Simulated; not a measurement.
**Sb: response to strain**

Aim: deform Sb (zz strain of -3 %) and compute stress, forces and field gradients with LAPW, PAW and all-electron datasets made for the crystal.

Method: DFT PBE, scalar-relativistic.

### 1 The structure to begin with

It takes space group P6_3/mmc (No. 194, hexagonal). Conventional cell: a = 3.369 Å, b = 3.369 Å, c = 5.330 Å, α = 90.00°, β = 90.00°, γ = 120.00°. Sb (site symmetry -6m2) is surrounded by 12 Sb at 3.30 to 3.37 Å.

Structure file:

```
Sb
1.0
     3.36900    0.00000    0.00000
    -1.68450    2.91764    0.00000
     0.00000    0.00000    5.33000
Sb
2
Direct
  0.33333 0.66667 0.25000
  0.66667 0.33333 0.75000
```

Atoms are numbered in the order of the input: Sb1, Sb2.

### 2 The deformed structure

Space group P6_3/mmc before, P6_3/mmc after.

### 3 All-electron LAPW

Input file input.yaml:

```yaml
crystal:
  lattice:
    - [3.3690001795, 0.0, 0.0]
    - [-1.6845000898, 2.9176397408, 0.0]
    - [0.0, 0.0, 5.1701]
  atoms:
    - { symbol: Sb, position: [0.3333333333, 0.6666666667, 0.25] }
    - { symbol: Sb, position: [0.6666666667, 0.3333333333, 0.75] }
kpoints:
  mp_grid: { grid: [12, 12, 7] }
  band_path:
    path:
      - [0.0, 0.0, 0.0]
      - [0.5, 0.0, 0.0]
      - [0.3333333333, 0.3333333333, 0.0]
      - [0.0, 0.0, 0.0]
      - [0.0, 0.0, 0.5]
      - [0.5, 0.0, 0.5]
      - [0.3333333333, 0.3333333333, 0.5]
      - [0.0, 0.0, 0.5]
      - [0.5, 0.0, 0.5]
    npoints: 5
scf:
  occupations: { method: fermi_dirac, width: 0.05 }
hamiltonian:
  xc: pbe
  pseudopotentials: { kind: all_electron, lapw: { basis_error: 0.0005 } }
output:
  forces: true
  stress: true
  eigenvalues: true
```

Started as:

```console
dft run input.yaml --threads 1 --pin off --max-ram 3072MiB --backend cpu --events-out ev --progress --plain --runs-dir out
```

The log of the run, shortened:

```text
LAPW: plane waves up to 7.017 Å⁻¹, error target 5.0e-4 eV per atom; small_component_spin mean_spin; Sb in spheres of 1.618 Å, 23 of its electrons in bands, Dirac shells []
[...]
Pseudopotentials: kind: all_electron
Pseudopotential: Sb, LAPW, valence charge 23, Koelling and Harmon's equation, gaussian nucleus
Functional definition: PBE
[...]
Crystal: 2 atoms, lattice volume = 50.820 Å³
Basis set: ecut = 187.6085284052786 eV, 299 PW (Γ), exchange–correlation at level 2
Bands: 28, of which v1, the nominal top of the filled ones, is band 23 counted from 1 (22 counted from 0)
Symmetry: 24 space group operations
Space group: P63/mmc (ITA 194), of the structure as read, at distance tolerance 3.7e-5 Å
k-points: 76 of 1008
[...]
SCF iter   1: F=—  HF=-352735.778367 eV  |F-HF|=—  |Δ(HF+E_count)|=         —  Δρ=4.66e-3  dr2=6.49e-3  ethr=1.40e-5  ⟨swp⟩=3.8  Hψ=15189  notcnv=0
[...]
SCF iter   7: F=-352735.764866 eV  HF=-352735.764866 eV  |F-HF|=1.04e-8  |Δ(HF+E_count)|=   2.76e-7  Δρ=7.29e-6  dr2=2.81e-8  ethr=1.10e-9  ⟨swp⟩=3.0  Hψ=6553  notcnv=0
[...]
NSCF: frozen V_eff on 41 k-points
SCF converged after 7 iterations
Free energy (F): -352735.764866 eV
[...]
E sigma→0 (E₀):  -352735.759945 eV
Entropy (-TS):   -0.009842 eV (-4.921 meV/atom)
Fermi energy:    15.745126 eV
[...]
--- Forces (eV/Å), atoms counted from 1 ---
  atom   1  Sb    -0.00000000    -0.00000000     0.00000000
  atom   2  Sb     0.00000000     0.00000000    -0.00000000
[...]
--- Stress (GPa, compression-positive) ---
        5.163775       0.000000      -0.000000
        0.000000       5.163775      -0.000000
       -0.000000      -0.000000       6.094637
  P = ⅓ Tr σ = 5.4741 GPa (54.741 kbar)
--- Band table (eV; the first three rows and the last of 76) ---
[...]
```

Wall time 10 s (1 thread of Intel Xeon 6975P-C (Granite Rapids), shared host); peak memory 0.41 GiB.

Read from it: pressure 5.47 GPa; no gap.

### 4 Frozen-core PAW

Input file input.yaml:

```yaml
crystal:
  lattice:
    - [3.3690001795, 0.0, 0.0]
    - [-1.6845000898, 2.9176397408, 0.0]
    - [0.0, 0.0, 5.1701]
  atoms:
    - { symbol: Sb, position: [0.3333333333, 0.6666666667, 0.25] }
    - { symbol: Sb, position: [0.6666666667, 0.3333333333, 0.75] }
kpoints:
  mp_grid: { grid: [12, 12, 7] }
scf:
  occupations: { method: fermi_dirac, width: 0.05 }
hamiltonian:
  xc: pbe
  pseudopotentials: { kind: paw }
output:
  forces: true
  stress: true
  eigenvalues: true
  efg: { contact_densities: true }
  write_density: true
  write_potential: true
  elf: true
  volumetric_format: npy
```

Started as:

```console
dft run input.yaml --threads 1 --pin off --max-ram 3072MiB --backend cpu --events-out ev --progress --plain --runs-dir out
```

The log of the run, shortened:

```text
Sb: output.efg is read without spin–orbit coupling, which moves field gradients at and beside such atoms by some per cent and up to a factor of two; PAW files take it under magnetization.noncollinear and magnetization.spin_orbit
[...]
Pseudopotentials: kind: paw
Pseudopotential: Sb, paw, valence charge 15, recommended cutoff 420 eV (normal)
[... 1 set-up line as earlier in the session ...]
[...]
Crystal: 2 atoms, lattice volume = 50.820 Å³
Basis set: ecut = 420 eV, 977 PW (Γ), exchange–correlation on 48×48×72 points (8 copies of the dense FFT grid, shifted against one another)
Bands: 19, of which v1, the nominal top of the filled ones, is band 15 counted from 1 (14 counted from 0)
[... 2 set-up lines as earlier in the session ...]
k-points: 76 of 1008
[...]
  atom   1  Sb    -0.00000000    -0.00000000     0.00000000
  atom   2  Sb     0.00000000     0.00000000     0.00000000
[...]
--- Stress (GPa, compression-positive) ---
        5.159292       0.000000      -0.000000
        0.000000       5.159292      -0.000000
       -0.000000      -0.000000       6.089978
  P = ⅓ Tr σ = 5.4695 GPa (54.695 kbar)
--- PAW observables at the nuclei: V_zz in 10²¹ V/m², potentials from the cell's mean, atoms counted from 1 ---
  atom   1  Sb V_zz =    +2.036027   η = 0.0000   by run symmetry: allowed
            electrostatic potential = -8412.828198 V   contact ρ = 1350147.523074 e/Å³
  atom   2  Sb V_zz =    +2.036027   η = 0.0000   by run symmetry: allowed
            electrostatic potential = -8412.828198 V   contact ρ = 1350147.523074 e/Å³
--- Band table (eV; the first three rows and the last of 76) ---
  k-point 0: bands = ["-16.7111", "-16.7084", "-16.7037", "-16.7037", "-16.6944", "-16.6944", "-16.6880", "-16.6880", "-16.6230", "-16.6230", "-0.7677", "3.9874", "6.5803", "15.7576", "15.7576", "17.7537", "17.7537", "19.3747", "19.9141"]
[...]
```

Run time: 3 s. Hardware: 1 thread of Intel Xeon 6975P-C (Granite Rapids), shared host; peak memory 0.45 GiB.

In short: pressure 5.47 GPa; no gap; Vzz Sb1 2.04 (η = 0.00) (10²¹ V/m²).

Density in a lattice plane of the grid's cell (edges 3.37 and 5.17 Å, at 0.333 of the third edge), which holds Sb.

Ten even steps from '0' (0.11 e/Å³) to '9' (19.13 e/Å³):
```
0000000000000000
0000000000000000
0000000001221000
0000000013674200
0000000025996200
0000000013674200
0000000001221000
0000000000000000
0000000000000000
0000000000000000
0000000000000000
0000000000000000
0000000000000000
0000000000000000
0000000000000000
0000000000000000
0000000000000000
0000000000000000
0000000000000000
0000000000000000
```
Columns run along the first of these edges and rows up along the second, over one cell in 16 and 20 even steps from the bottom left corner. Atoms in the plane (fractional): Sb at (0.67, 0.75).

ELF in the same plane.

Ten even steps from '0' (0.00) to '9' (0.43):
```
7655578999889999
9755689987767899
9866899864223689
9977898741000268
9987998630000158
9977898741000268
9866899864223689
9755689987767899
7655578999889999
6666667899999987
7888887766776667
9999998765445578
9999999865444689
9999999975444689
9988999975444699
9999999975444689
9999999865444689
9999998765445578
7888887766776667
6666667899999987
```
Columns run along the first of these edges and rows up along the second, over one cell in 16 and 20 even steps from the bottom left corner. Atoms in the plane (fractional): Sb at (0.67, 0.75).

Both are smooth fields of the valence electrons: close to the nuclei they are not physical.

Maxima of ELF outside the ion cores: 0.46 beside Sb, off the lines to its neighbours, 1.3 Å from Sb.

### 5 Datasets made for this crystal

Edit input.yaml of step 4 so:

```diff
@@ -14,3 +14,3 @@
   xc: pbe
-  pseudopotentials: { kind: paw }
+  pseudopotentials: { kind: all_electron, datasets: crystal }
 output:
@@ -20,5 +20 @@
   efg: { contact_densities: true }
-  write_density: true
-  write_potential: true
-  elf: true
-  volumetric_format: npy
```

Started as:

```console
dft run input.yaml --threads 1 --pin off --max-ram 3072MiB --backend cpu --events-out ev --progress --plain --runs-dir out
```

The log of the run, shortened:

```text
[...]
Sb: output.efg is read without spin–orbit coupling, which moves field gradients at and beside such atoms by some per cent and up to a factor of two; PAW files take it under magnetization.noncollinear and magnetization.spin_orbit
[...]
[... 1 set-up line as earlier in the session ...]
Pseudopotential: Sb, paw, valence charge 15, recommended cutoff 180 eV (normal), Koelling and Harmon's equation, gaussian nucleus
[... 1 set-up line as earlier in the session ...]
[...]
Crystal: 2 atoms, lattice volume = 50.820 Å³
Basis set: ecut = 180 eV, 287 PW (Γ), exchange–correlation on 30×30×48 points (8 copies of the dense FFT grid, shifted against one another)
Bands: 9, of which v1, the nominal top of the filled ones, is band 5 counted from 1 (4 counted from 0)
[... 2 set-up lines as earlier in the session ...]
k-points: 76 of 1008
[...]
        0.000000       5.162747      -0.000000
       -0.000000      -0.000000       6.096341
  P = ⅓ Tr σ = 5.4739 GPa (54.739 kbar)
  It holds what live shells' own plane waves past their cutoff add
--- PAW observables at the nuclei: V_zz in 10²¹ V/m², potentials from the cell's mean, atoms counted from 1 ---
  atom   1  Sb V_zz =    +1.978662   η = 0.0000   by run symmetry: allowed
            electrostatic potential = -8412.782811 V   contact ρ = 1350032.517965 e/Å³
  atom   2  Sb V_zz =    +1.978662   η = 0.0000   by run symmetry: allowed
            electrostatic potential = -8412.782811 V   contact ρ = 1350032.517965 e/Å³
--- Band table (eV; the first three rows and the last of 76) ---
  k-point 0: bands = ["2.3647", "7.1181", "9.7095", "18.8865", "18.8865", "20.8823", "20.8823", "22.5019", "23.0545"]
[...]
  guard bands above this table: 0 of the run's 9 bands, where the rule asks 2: the bands that hold charge and the lowest empty level above them stay in the table. A level can be missing at the table's top as with no guard band: raise scf.n_extra_bands
```

It took 3.5 s on 1 thread of Intel Xeon 6975P-C (Granite Rapids), shared host; peak memory 0.45 GiB.

Read from it: pressure 5.47 GPa; no gap; Vzz Sb1 1.98 (η = 0.00) (10²¹ V/m²).

### 6 Stress and forces compared

Stress (GPa, compression positive):

| method | xx | yy | zz | yz | xz | xy |
| --- | --- | --- | --- | --- | --- | --- |
| LAPW | 5.16 | 5.16 | 6.09 | 0.00 | 0.00 | 0.00 |
| PAW | 5.16 | 5.16 | 6.09 | 0.00 | 0.00 | 0.00 |
| crystal datasets | 5.16 | 5.16 | 6.10 | 0.00 | 0.00 | 0.00 |

| method | pressure (GPa) | Vzz Sb1 (10²¹ V/m²) | SCF cycles, all passes |
| --- | --- | --- | --- |
| LAPW | 5.47 | – | 7 |
| PAW | 5.47 | 2.04 | 6 |
| crystal datasets | 5.47 | 1.98 | 6 |

### 7 Results

| quantity | value |
| --- | --- |
| pressure | LAPW 5.47, PAW 5.47, crystal datasets 5.47 GPa |
| largest shear or deviatoric stress (LAPW) | 0.62 GPa |

The largest part of the stress beyond the pressure is 0.62 GPa in size, in the zz component; the atoms are carried along and not relaxed. No run of the undeformed cell stands beside it, so the pressure holds what the given cell had before the change. PAW: stress within 0.01 GPa of LAPW. Crystal datasets: stress within 0.01 GPa of LAPW. Spin-orbit coupling is left out, though the cell holds Sb; in elements this heavy it can shift bands and gaps by tenths of an eV.
